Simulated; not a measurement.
# CH₃Cl₃GeS: one molecule under many settings, part 2 of 2

Gaussian basis; the settings change from run to run. The steps go on from the part before.

### 7 r2SCAN0/def2-mTZVPP

in.yaml reads:

```yaml
crystal:
  periodic: [false, false, false]
  atoms:
    - {symbol: C, position_ang: [-0.071656, -1.339842, 0.890086]}
    - {symbol: S, position_ang: [1.265194, -0.638669, -0.119435]}
    - {symbol: Ge, position_ang: [0.233516, 1.142432, -0.833220]}
    - {symbol: Cl, position_ang: [-1.533021, 0.659664, -1.934122]}
    - {symbol: Cl, position_ang: [1.554371, 2.236585, -2.084715]}
    - {symbol: Cl, position_ang: [-0.406361, 2.396660, 0.774032]}
    - {symbol: H, position_ang: [-0.347113, -0.664011, 1.698371]}
    - {symbol: H, position_ang: [-0.939408, -1.580592, 0.277725]}
    - {symbol: H, position_ang: [0.332979, -2.258530, 1.314179]}
basis:
  gaussian: {orbitals: def2-mTZVPP}
hamiltonian: {xc: {name: r2SCAN0}}
output: {forces: true}
```

Run with:

```console
> dft run in.yaml --threads 4 --pin off --events-out ev --progress --plain --max-ram 11315MiB
```

Log, cut to the lines that bear on the results:

```text
Functional definition: r2SCAN0
  name "r2SCAN0"
  cite "Bursch, Neugebauer, Ehlert & Grimme, J. Chem. Phys. 156, 134105 (2022) doi:10.1063/5.0086040"
  cite "Furness, Kaplan, Ning, Perdew & Sun, J. Phys. Chem. Lett. 11, 8208 (2020) doi:10.1021/acs.jpclett.0c02405"
  cite "Furness, Kaplan, Ning, Perdew & Sun, J. Phys. Chem. Lett. 11, 9248 (2020) doi:10.1021/acs.jpclett.0c03077"
  parent r2scan
[...]
1626 factors; integrals over basis functions are off by at most 9.2e-4 eV
[...]
mean field -106008.37903121 eV, -3895.7360743368 hartree, gradient 4.3e-5 eV, S^2 0.000000; 0 other end points of the search recorded, 0 dependent functions left out
[...]
reference -106008.37903962 eV, -3895.7360746459 hartree; 54, 54 occupied and 124, 124 virtual orbitals, 1626 factors
Total energy: -106008.37903962 eV, -3895.7360746459 hartree
Atom 0 at    -0.071656    -1.339842     0.890086 Å, force    -0.242703    -0.157944     0.203364 eV/Å
Atom 1 at     1.265194    -0.638669    -0.119435 Å, force     0.130925     0.145451    -0.148182 eV/Å
Atom 2 at     0.233516     1.142432    -0.833220 Å, force     0.028230    -0.037044     0.012025 eV/Å
Atom 3 at    -1.533021     0.659664    -1.934122 Å, force     0.011213     0.006069     0.007011 eV/Å
Atom 4 at     1.554371     2.236585    -2.084715 Å, force    -0.009612    -0.006042     0.007739 eV/Å
Atom 5 at    -0.406361     2.396660     0.774032 Å, force     0.003083    -0.006244    -0.012769 eV/Å
Atom 6 at    -0.347113    -0.664011     1.698371 Å, force     0.036974    -0.083187    -0.089804 eV/Å
Atom 7 at    -0.939408    -1.580592     0.277725 Å, force     0.104328     0.021222     0.070730 eV/Å
Atom 8 at     0.332979    -2.258530     1.314179 Å, force    -0.062436     0.117719    -0.050114 eV/Å
Dipole moment:    -0.077986    -0.429784     0.308892 e Å
```

It took 8 s on 4 threads of Arm Neoverse V2, shared host; peak memory 0.6 GiB.

Largest force 0.354 eV/Å, dipole 2.57 D.

### 8 r2SCAN50/6-31G

Options: unrestricted orbitals, high accuracy.

in.yaml: that of step 7 with these lines changed.

```diff
@@ -13,4 +13,6 @@
 basis:
-  gaussian: {orbitals: def2-mTZVPP}
-hamiltonian: {xc: {name: r2SCAN0}}
+  gaussian: {orbitals: 6-31G}
+magnetization: {spin_polarized: true, initial_magnetization: 0}
+hamiltonian: {xc: {name: r2SCAN50}}
+accuracy: high
 output: {forces: true}
```

Same command.

Log, cut to the lines that bear on the results:

```text
Functional definition: r2SCAN50
  name "r2SCAN50"
  cite "Bursch, Neugebauer, Ehlert & Grimme, J. Chem. Phys. 156, 134105 (2022) doi:10.1063/5.0086040"
  cite "Furness, Kaplan, Ning, Perdew & Sun, J. Phys. Chem. Lett. 11, 8208 (2020) doi:10.1021/acs.jpclett.0c02405"
  cite "Furness, Kaplan, Ning, Perdew & Sun, J. Phys. Chem. Lett. 11, 9248 (2020) doi:10.1021/acs.jpclett.0c03077"
  parent r2scan
[...]
2102 factors; integrals over basis functions are off by at most 4.5e-9 eV
[...]
mean field -105991.53731364 eV, -3895.1171526318 hartree, gradient 8.8e-8 eV, S^2 0.000000; 0 other end points of the search recorded, 0 dependent functions left out
[...]
reference -105991.53731486 eV, -3895.1171526768 hartree; 54, 54 occupied and 42, 42 virtual orbitals, 2102 factors
Total energy: -105991.53731486 eV, -3895.1171526768 hartree
Atom 0 at    -0.071656    -1.339842     0.890086 Å, force    -0.835173    -0.618982     0.747694 eV/Å
Atom 1 at     1.265194    -0.638669    -0.119435 Å, force     1.122969    -0.166986    -0.362202 eV/Å
Atom 2 at     0.233516     1.142432    -0.833220 Å, force     0.318473    -0.349850     0.091552 eV/Å
Atom 3 at    -1.533021     0.659664    -1.934122 Å, force    -0.997373    -0.279171    -0.631624 eV/Å
Atom 4 at     1.554371     2.236585    -2.084715 Å, force     0.723736     0.635148    -0.708706 eV/Å
Atom 5 at    -0.406361     2.396660     0.774032 Å, force    -0.353664     0.713324     0.915187 eV/Å
Atom 6 at    -0.347113    -0.664011     1.698371 Å, force     0.029685    -0.219981    -0.178842 eV/Å
Atom 7 at    -0.939408    -1.580592     0.277725 Å, force     0.192003     0.031225     0.208268 eV/Å
Atom 8 at     0.332979    -2.258530     1.314179 Å, force    -0.200655     0.255272    -0.081325 eV/Å
Dipole moment:    -0.102759    -0.545222     0.393374 e Å
```

Wall time 26 s (4 threads of Arm Neoverse V2, shared host); peak memory 1 GiB.

Largest force 1.281 eV/Å, dipole 3.27 D, ⟨S²⟩ 0.000.

### 9 wB97M-V/aug-cc-pVTZ

This run has atoms shaken by 0.15 Å, high accuracy.

in.yaml reads:

```yaml
crystal:
  periodic: [false, false, false]
  atoms:
    - {symbol: C, position_ang: [-0.073038, -1.161923, 0.947876]}
    - {symbol: S, position_ang: [1.284528, -0.774575, -0.225162]}
    - {symbol: Ge, position_ang: [0.114785, 0.883750, -0.660859]}
    - {symbol: Cl, position_ang: [-1.543475, 0.863552, -1.838574]}
    - {symbol: Cl, position_ang: [1.740655, 2.230708, -2.089943]}
    - {symbol: Cl, position_ang: [-0.136263, 2.703236, 0.689735]}
    - {symbol: H, position_ang: [-0.354325, -0.422448, 1.682707]}
    - {symbol: H, position_ang: [-1.025686, -1.605581, 0.297731]}
    - {symbol: H, position_ang: [0.595933, -2.382280, 1.467376]}
basis:
  gaussian: {orbitals: aug-cc-pVTZ}
hamiltonian: {xc: {name: wB97M-V}}
accuracy: high
```

The command is unchanged.

Log, cut to the lines that bear on the results:

```text
Functional definition: wB97M-V
  name "wB97M-V"
  cite "Mardirossian & Head-Gordon, J. Chem. Phys. 144, 214110 (2016) doi:10.1063/1.4952647"
  cite "Becke, J. Chem. Phys. 107, 8554 (1997) doi:10.1063/1.475007"
  cite "Vydrov & Van Voorhis, J. Chem. Phys. 133, 244103 (2010) doi:10.1063/1.3521275"
  # Of w^i u^j: cxij and so on, Table III.
[...]
  gx(w, u) = 1 - cx + cx01*u + cx10*w
  gss(w, u) = css00 + css04*u^4 + css10*w + css20*w^2 + css43*w^4*u^3
  gos(w, u) = cos00 + cos10*w + (cos20 + cos21*u)*w^2 + (cos60 + cos61*u)*w^6
[...]
      + integral(e_c_pw_mod_opposite_spin*gos(b97_w_opposite, b97_u_opposite)) + vv10(b, c)
5631 factors; integrals over basis functions are off by at most 4.4e-9 eV
919 factors; integrals over basis functions are off by at most 2.6e-9 eV
[...]
mean field -106006.28671254 eV, -3895.6591830440 hartree, gradient 1.8e-8 eV, S^2 0.000000; 0 other end points of the search recorded, 0 dependent functions left out
reference -106006.28672056 eV, -3895.6591833387 hartree; 54, 54 occupied and 320, 320 virtual orbitals, 5631 factors
Total energy: -106006.28672056 eV, -3895.6591833387 hartree
```

Wall time 4.2 min (4 threads of Arm Neoverse V2, shared host); peak memory 6.6 GiB.

### 10 r2SCAN/def2-TZVP

This run has charge +1, multiplicity 2, density fitting with def2-universal-jkfit, a grid of angular degree 47, finite nuclei, the search for lower states set to light.

in.yaml reads:

```yaml
crystal:
  periodic: [false, false, false]
  atoms:
    - {symbol: C, position_ang: [-0.071656, -1.339842, 0.890086]}
    - {symbol: S, position_ang: [1.265194, -0.638669, -0.119435]}
    - {symbol: Ge, position_ang: [0.233516, 1.142432, -0.833220]}
    - {symbol: Cl, position_ang: [-1.533021, 0.659664, -1.934122]}
    - {symbol: Cl, position_ang: [1.554371, 2.236585, -2.084715]}
    - {symbol: Cl, position_ang: [-0.406361, 2.396660, 0.774032]}
    - {symbol: H, position_ang: [-0.347113, -0.664011, 1.698371]}
    - {symbol: H, position_ang: [-0.939408, -1.580592, 0.277725]}
    - {symbol: H, position_ang: [0.332979, -2.258530, 1.314179]}
basis:
  gaussian: {orbitals: def2-TZVP, fitting: {mean_field: def2-universal-jkfit}, final_grid: {core_spheres: 20, valence_spheres: 16, degree: 47}, nuclear_model: gaussian}
total_charge: 1
magnetization: {spin_polarized: true, initial_magnetization: 1}
hamiltonian: {xc: {name: r2SCAN}}
scf: {lower_state_search: light}
```

Launched as before.

Log, cut to the lines that bear on the results:

```text
Functional definition: r2SCAN
  name "r2SCAN"
  cite "Furness, Kaplan, Ning, Perdew & Sun, J. Phys. Chem. Lett. 11, 8208 (2020) doi:10.1021/acs.jpclett.0c02405"
  cite "Furness, Kaplan, Ning, Perdew & Sun, J. Phys. Chem. Lett. 11, 9248 (2020) doi:10.1021/acs.jpclett.0c03077"
  parent r2scan
[...]
907 factors; integrals over basis functions are off by at most 3.4e-1 eV
[...]
mean field -106000.10564963 eV, -3895.4320331716 hartree, gradient 7.0e-6 eV, S^2 0.756880; 6 other end points of the search recorded, 0 dependent functions left out
reference -106000.10566252 eV, -3895.4320336453 hartree; 54, 53 occupied and 191, 192 virtual orbitals, 907 factors
Total energy: -106000.10566252 eV, -3895.4320336453 hartree
```

It took 33 s on 4 threads of Arm Neoverse V2, shared host; peak memory 0.7 GiB.

⟨S²⟩ 0.757.

### 11 The runs in one table

```tsv
level	charge	multiplicity	geometry	functions	energy (eV)	time
r2SCANh/cc-pVDZ	0	1	relaxed	128	-106007.175	6.5 s
RPBE/x2c-TZVPPall	0	1	relaxed	289	-106747.181	8.5 s
r2SCAN0/6-31G*	1	2	relaxed	132	-105987.603	12 s
CAM-B3LYP/cc-pVTZ	0	3	relaxed	251	-106015.057	33 s
B3LYP5/def2-TZVP	-1	2	relaxed	245	-106601.565	16 s
r2SCAN0/def2-mTZVPP	0	1	relaxed	178	-106008.379	8 s
r2SCAN50/6-31G	0	1	relaxed	96	-105991.537	26 s
wB97M-V/aug-cc-pVTZ	0	1	shaken	374	-106006.287	4.2 min
r2SCAN/def2-TZVP	1	2	relaxed	245	-106000.106	33 s
```

### 12 Results

What follows sums up all 2 parts.

```
                                         quantity                         value
                                             runs                             9
                                         quickest        r2SCANh/cc-pVDZ, 6.5 s
                                          slowest  wB97M-V/aug-cc-pVTZ, 4.2 min
spread of total energies, same state and geometry                      755.6 eV
                  dipole, same state and geometry                2.37 to 3.27 D
```

What this shows: wB97M-V/aug-cc-pVTZ took 39 times as long as r2SCANh/cc-pVDZ. The jobs differ in tasks and options as well as level. The totals spread over 756 eV; they can't be compared across methods or bases. Some of these runs are scalar-relativistic and others not, which shifts the totals of all-electron atoms past neon by several eV an atom and more; core potentials, where a basis has them, take the core out of the total altogether. At the PBE0-D4/def2-TZVP geometry and in the same state, the sound runs without point charges leave forces up to 1.28 eV/Å (r2SCAN50/6-31G). At that geometry and state the dipole changes by 38 % between the lowest and highest value.
